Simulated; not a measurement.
# ZrOs: a listed cell, distorted in several ways

Aim: see how energy, forces, stress and gap of ZrOs answer to moves of single atoms, further strains and shifts, distortions that keep the symmetry, other functionals. Nothing is relaxed unless a step says so.

Program: an electronic-structure code. Level of theory: DFT PBEsol, scalar-relativistic, plane waves, PAW. These are calculated values, not measurements.

1 further run of the same task is left out (set aside as unsound or not needed).

## 1. Starting point

The structure is cubic, space group Pm-3m (No. 221). Conventional cell: a = 3.263 Å, b = 3.263 Å, c = 3.263 Å, α = 90.00°, β = 90.00°, γ = 90.00°. Zr (site symmetry m-3m) is surrounded by 8 Os at 2.83 Å. Around Os (site symmetry m-3m) lie 8 Zr at 2.83 Å.

Coordinates:

```cif
data_structure
_symmetry_space_group_name_H-M 'P 1'
_symmetry_Int_Tables_number 1
_cell_length_a 3.2630
_cell_length_b 3.2630
_cell_length_c 3.2630
_cell_angle_alpha 90.000
_cell_angle_beta 90.000
_cell_angle_gamma 90.000
_cell_volume 34.74
loop_
_atom_site_label
_atom_site_type_symbol
_atom_site_fract_x
_atom_site_fract_y
_atom_site_fract_z
_atom_site_occupancy
Zr1 Zr 0.50000 0.50000 0.50000 1
Os1 Os 0.00000 0.00000 0.00000 1
```

The structure comes from the Crystallography Open Database.

## 2. A distortion that keeps the symmetry

What differs from the listed cell: strain xx, yy, zz, yz, xz, xy = +4.8, +4.8, +4.8, +0.0, +0.0, +0.0 %.

Input file input.yaml:

```yaml
crystal:
  lattice:
    - [3.41871036, 0.0, 0.0]
    - [0.0, 3.41871036, 0.0]
    - [0.0, 0.0, 3.41871036]
  atoms:
    - { symbol: Zr, position: [0.5, 0.5, 0.5] }
    - { symbol: Os, position: [0.0, 0.0, 0.0] }
basis:
  ecutwfc: 420
kpoints:
  mp_grid: { grid: [14, 14, 14] }
hamiltonian:
  xc: pbesol
scf:
  occupations: { method: gaussian, width: 0.1 }
output:
  forces: true
  stress: true
  eigenvalues: true
```

Launch:

```sh
$ dft run input.yaml --threads 1 --pin off --max-ram 1331MiB --backend cpu --events-out ev --progress --plain --runs-dir out
```

What it wrote (excerpt; [...] marks lines left out):

```text
Warning: RAYON_NUM_THREADS=1 ignored (pool sized by the plan → 1); use --threads N
[...]
Pseudopotentials: kind: paw
Pseudopotential: Zr, paw, valence charge 12, recommended cutoff 420 eV (normal), Zr.paw
Pseudopotential: Os, paw, valence charge 16, recommended cutoff 420 eV (normal), Os.paw
Functional definition: PBEsol
[...]
Crystal: 2 atoms, lattice volume = 39.956 Å³
Basis set: ecut = 420 eV, 751 PW (Γ), exchange–correlation on 48×48×48 points (8 copies of the dense FFT grid, shifted against one another)
Bands: 18, of which v1, the nominal top of the filled ones, is band 14 counted from 1 (13 counted from 0)
Symmetry: 48 space group operations
Space group: Pm-3m (ITA 221), of the structure as read, at distance tolerance 3.4e-5 Å
k-points: 120 of 2744
[...]
SCF iter   1: F=—  HF=-15380.235554 eV  |F-HF|=—  |Δ(HF+E_count)|=         —  Δρ=3.81e-3  dr2=3.14e-3  ethr=1.77e-3  ⟨swp⟩=4.0  Hψ=8619  notcnv=0
[...]
SCF iter   6: F=-15380.235192 eV  HF=-15380.235192 eV  |F-HF|=1.82e-11  |Δ(HF+E_count)|=  4.77e-10  Δρ=3.08e-7  dr2=2.61e-11  ethr=1.53e-11  ⟨swp⟩=1.9  Hψ=6321  notcnv=0
[...]
SCF converged after 6 iterations
Free energy (F): -15380.235192 eV
[...]
E sigma→0 (E₀):  -15380.234403 eV
Entropy (-TS):   -0.001579 eV (-0.790 meV/atom)
Fermi energy:    16.705376 eV
[...]
--- Forces (eV/Å), atoms counted from 1 ---
  atom   1  Zr     0.00000000     0.00000000    -0.00000000
  atom   2  Os     0.00000000     0.00000000     0.00000000
[...]
--- Stress (GPa, compression-positive) ---
      -25.093488      -0.000000       0.000000
        0.000000     -25.093488       0.000000
        0.000000       0.000000     -25.093488
  P = ⅓ Tr σ = -25.0935 GPa (-250.935 kbar)
--- Band table (eV; the first three rows and the last of 120) ---
  k-point 0: bands = ["-69.1297", "-32.3108", "-28.4869", "-28.4869", "-28.4869", "-10.2002", "-10.2002", "-10.2002", "9.3193", "12.4327", "12.4327", "15.3826", "15.3826", "15.3826", "18.5517", "18.5517", "21.0694", "21.0694"]
[...]
```

Run time: 4.4 s. Hardware: 1 thread of an Arm CPU, shared host; peak memory 0.36 GiB.

## 3. A single atom displaced

The change: atom 2 (Os) moved by 0.04 Å.

Input file input.yaml:

```yaml
crystal:
  lattice:
    - [3.263, 0.0, 0.0]
    - [0.0, 3.263, 0.0]
    - [0.0, 0.0, 3.263]
  atoms:
    - { symbol: Zr, position: [0.5, 0.5, 0.5] }
    - { symbol: Os, position: [0.0061844928, -0.0075881091, 0.0097119215] }
basis:
  ecutwfc: 420
kpoints:
  mp_grid: { grid: [12, 12, 12] }
hamiltonian:
  xc: pbesol
scf:
  occupations: { method: gaussian, width: 0.1 }
output:
  forces: true
  stress: true
  eigenvalues: true
```

Launch:

```sh
$ dft run input.yaml --threads 1 --pin off --max-ram 1331MiB --backend cpu --events-out ev --progress --plain --runs-dir out
```

What it wrote (excerpt; [...] marks lines left out):

```text
Warning: RAYON_NUM_THREADS=1 ignored (pool sized by the plan → 1); use --threads N
[...]
[... 4 set-up lines as earlier in the session ...]
[...]
Crystal: 2 atoms, lattice volume = 34.742 Å³
Basis set: ecut = 420 eV, 691 PW (Γ), exchange–correlation on 48×48×48 points (8 copies of the dense FFT grid, shifted against one another)
Bands: 18, of which v1, the nominal top of the filled ones, is band 14 counted from 1 (13 counted from 0)
Symmetry: 1 space group operations
Space group: P1 (ITA 1), of the structure as read, at distance tolerance 3.3e-5 Å
k-points: 868 of 1728 (time reversal used)
[...]
SCF iter   1: F=—  HF=-15380.737496 eV  |F-HF|=—  |Δ(HF+E_count)|=         —  Δρ=3.21e-3  dr2=1.35e-3  ethr=1.77e-3  ⟨swp⟩=4.0  Hψ=63006  notcnv=0
[...]
SCF iter   6: F=-15380.738083 eV  HF=-15380.738083 eV  |F-HF|=4.40e-10  |Δ(HF+E_count)|=   7.99e-9  Δρ=3.07e-6  dr2=2.07e-9  ethr=1.40e-10  ⟨swp⟩=2.1  Hψ=53524  notcnv=0
[...]
SCF converged after 6 iterations
Free energy (F): -15380.738083 eV
[...]
E sigma→0 (E₀):  -15380.737278 eV
Entropy (-TS):   -0.001610 eV (-0.805 meV/atom)
Fermi energy:    19.690900 eV
[...]
--- Forces (eV/Å), atoms counted from 1 ---
  atom   1  Zr     0.14891226    -0.18266430     0.23368032
  atom   2  Os    -0.14892745     0.18268251    -0.23370380
[...]
--- Stress (GPa, compression-positive) ---
       -3.139454      -0.035404       0.045200
       -0.035404      -3.144927      -0.055384
        0.045200      -0.055384      -3.155342
  P = ⅓ Tr σ = -3.1466 GPa (-31.466 kbar)
--- Band table (eV; the first three rows and the last of 868) ---
  k-point 0: bands = ["-66.1963", "-28.9050", "-25.5917", "-25.5911", "-25.5908", "-6.7938", "-6.7933", "-6.7933", "11.7244", "14.5137", "14.5162", "18.1285", "18.1387", "18.1390", "21.8441", "21.8518", "24.9218", "24.9220"]
[...]
```

Run time: 51 s. Hardware: 1 thread of an Arm CPU, shared host; peak memory 0.79 GiB.

## 4. A change within the space group

The change: strain xx, yy, zz, yz, xz, xy = -1.6, -1.6, -1.6, +0.0, +0.0, +0.0 %.

Input file input.yaml:

```yaml
crystal:
  lattice:
    - [3.21026992, 0.0, 0.0]
    - [0.0, 3.21026992, 0.0]
    - [0.0, 0.0, 3.21026992]
  atoms:
    - { symbol: Zr, position: [0.5, 0.5, 0.5] }
    - { symbol: Os, position: [0.0, 0.0, 0.0] }
basis:
  ecutwfc: 420
kpoints:
  mp_grid: { grid: [14, 14, 14] }
hamiltonian:
  xc: pbesol
scf:
  occupations: { method: gaussian, width: 0.1 }
output:
  forces: true
  stress: true
  eigenvalues: true
  populations: true
```

Launch:

```sh
$ dft run input.yaml --threads 1 --pin off --max-ram 1331MiB --backend cpu --events-out ev --progress --plain --runs-dir out
```

What it wrote (excerpt; [...] marks lines left out):

```text
Warning: RAYON_NUM_THREADS=1 ignored (pool sized by the plan → 1); use --threads N
[...]
[... 4 set-up lines as earlier in the session ...]
[...]
Crystal: 2 atoms, lattice volume = 33.085 Å³
Basis set: ecut = 420 eV, 619 PW (Γ), exchange–correlation on 48×48×48 points (8 copies of the dense FFT grid, shifted against one another)
Bands: 18, of which v1, the nominal top of the filled ones, is band 14 counted from 1 (13 counted from 0)
[... 1 set-up line as earlier in the session ...]
Space group: Pm-3m (ITA 221), of the structure as read, at distance tolerance 3.2e-5 Å
k-points: 120 of 2744
[...]
SCF iter   1: F=—  HF=-15380.718655 eV  |F-HF|=—  |Δ(HF+E_count)|=         —  Δρ=3.35e-3  dr2=1.28e-3  ethr=1.77e-3  ⟨swp⟩=4.1  Hψ=8698  notcnv=0
[...]
SCF converged after 6 iterations
Free energy (F): -15380.719277 eV
[...]
E sigma→0 (E₀):  -15380.718180 eV
Entropy (-TS):   -0.002193 eV (-1.096 meV/atom)
Fermi energy:    20.792047 eV
[...]
--- Forces (eV/Å), atoms counted from 1 ---
  atom   1  Zr     0.00000000    -0.00000000     0.00000000
  atom   2  Os    -0.00000000     0.00000000     0.00000000
[...]
--- Stress (GPa, compression-positive) ---
        8.377770       0.000000       0.000000
        0.000000       8.377770       0.000000
        0.000000       0.000000       8.377770
  P = ⅓ Tr σ = 8.3778 GPa (83.778 kbar)
--- Band table (eV; the first three rows and the last of 120) ---
  k-point 0: bands = ["-65.0725", "-27.6500", "-24.4841", "-24.4841", "-24.4841", "-5.5298", "-5.5298", "-5.5298", "12.6719", "15.2977", "15.2977", "19.1813", "19.1813", "19.1813", "23.1022", "23.1022", "26.3970", "26.3970"]
[...]
--- Löwdin populations: 2 sites ---
  site symbol       q [e]
     0     Zr     11.9285
     1     Os     15.8574
  spilling = 0.007646 (of n_electrons = 28.000000)
```

It took 5.3 s on 1 thread of an Arm CPU, shared host; peak memory 0.34 GiB.

By site:

```
atom  Löwdin electrons
 Zr1             11.93
 Os2             15.86
```

The Löwdin counts miss 0.21 of the 28 electrons, which the atomic orbitals do not span, so they are no charges.

## 5. Functional and cell changed: r2SCAN

What differs from the listed cell: strain xx, yy, zz, yz, xz, xy = -1.7, -1.7, -1.7, +0.0, +0.0, +0.0 %.

Input file input.yaml:

```yaml
crystal:
  lattice:
    - [3.207529, 0.0, 0.0]
    - [0.0, 3.207529, 0.0]
    - [0.0, 0.0, 3.207529]
  atoms:
    - { symbol: Zr, position: [0.5, 0.5, 0.5] }
    - { symbol: Os, position: [0.0, 0.0, 0.0] }
basis:
  ecutwfc: 500
kpoints:
  mp_grid: { grid: [14, 14, 14] }
hamiltonian:
  xc: r2scan
scf:
  occupations: { method: gaussian, width: 0.1 }
output:
  forces: true
  stress: true
  eigenvalues: true
```

Launch:

```sh
$ dft run input.yaml --threads 1 --pin off --max-ram 1331MiB --backend cpu --events-out ev --progress --plain --runs-dir out
```

What it wrote (excerpt; [...] marks lines left out):

```text
Warning: RAYON_NUM_THREADS=1 ignored (pool sized by the plan → 1); use --threads N
[...]
[... 1 set-up line as earlier in the session ...]
Pseudopotential: Zr, paw, valence charge 12, recommended cutoff 500 eV (meta_gga), Zr.paw
Pseudopotential: Os, paw, valence charge 16, recommended cutoff 500 eV (meta_gga), Os.paw
Functional definition: r2SCAN
[...]
Crystal: 2 atoms, lattice volume = 33.000 Å³
Basis set: ecut = 500 eV, 847 PW (Γ), exchange–correlation on 96×96×96 points (64 copies of the dense FFT grid, shifted against one another)
Bands: 18, of which v1, the nominal top of the filled ones, is band 14 counted from 1 (13 counted from 0)
[... 2 set-up lines as earlier in the session ...]
k-points: 120 of 2744
[...]
SCF iter   1: F=—  HF=-15593.799349 eV  |F-HF|=—  |Δ(HF+E_count)|=         —  Δρ=1.91e-2  dr2=2.23e-1  dr2_τ=7.86e-2  ethr=1.77e-3  ⟨swp⟩=4.1  Hψ=8803  notcnv=0
[...]
SCF iter   6: F=-15593.828752 eV  HF=-15593.828752 eV  |F-HF|=6.17e-10  |Δ(HF+E_count)|=   7.55e-7  Δρ=7.50e-6  dr2=1.93e-8  dr2_τ=2.93e-9  ethr=3.57e-10  ⟨swp⟩=6.0  Hψ=10089  notcnv=0
[...]
SCF converged after 6 iterations
Free energy (F): -15593.828752 eV
[...]
E sigma→0 (E₀):  -15593.827995 eV
Entropy (-TS):   -0.001513 eV (-0.756 meV/atom)
Fermi energy:    21.028237 eV
[...]
--- Forces (eV/Å), atoms counted from 1 ---
  atom   1  Zr    -0.00000000    -0.00000000     0.00000000
  atom   2  Os    -0.00000000     0.00000000    -0.00000000
[...]
--- Stress (GPa, compression-positive) ---
       15.008531       0.000000       0.000000
        0.000000      15.008531       0.000000
        0.000000       0.000000      15.008531
  P = ⅓ Tr σ = 15.0085 GPa (150.085 kbar)
--- Band table (eV; the first three rows and the last of 120) ---
  k-point 0: bands = ["-66.8755", "-29.3346", "-25.6932", "-25.6932", "-25.6932", "-6.4716", "-6.4716", "-6.4716", "12.4361", "15.2744", "15.2744", "19.2065", "19.2065", "19.2065", "23.5651", "23.5651", "26.8003", "26.8003"]
[...]
```

Run time: 9.6 s. Hardware: 1 thread of an Arm CPU, shared host; peak memory 0.42 GiB.

## 6. Summary of results

| step | case | energy (meV/atom) | pressure (GPa) | largest force (eV/Å) | gap on the mesh (eV) |
| --- | --- | --- | --- | --- | --- |
| 2 | a distortion that keeps the symmetry | +0.0 | -25.1 | 0.00 | 0.00 |
| 3 | a single atom displaced | -251.4* | -3.1 | 0.33 | 0.00 |
| 4 | a change within the space group | -241.9 | 8.4 | 0.00 | 0.00 |
| 5 | functional and cell changed: r2SCAN | n/a | 15.0 | 0.00 | 0.00 |

Energies are counted from step 2, with the smearing taken to zero; a star marks another k mesh, which can shift energies by itself, so starred rows don't rank against the others. Other atoms or functionals have another zero of energy (n/a). A gap of 0.00 means none on the mesh at this level.

In words: Among the distorted cells of the listed formula and level the largest force, 0.33 eV/Å, comes in step 3, shared by 2 atoms. The distorted cells of the listed formula and level show no gap on the mesh. The runs treat Os without spin-orbit coupling.
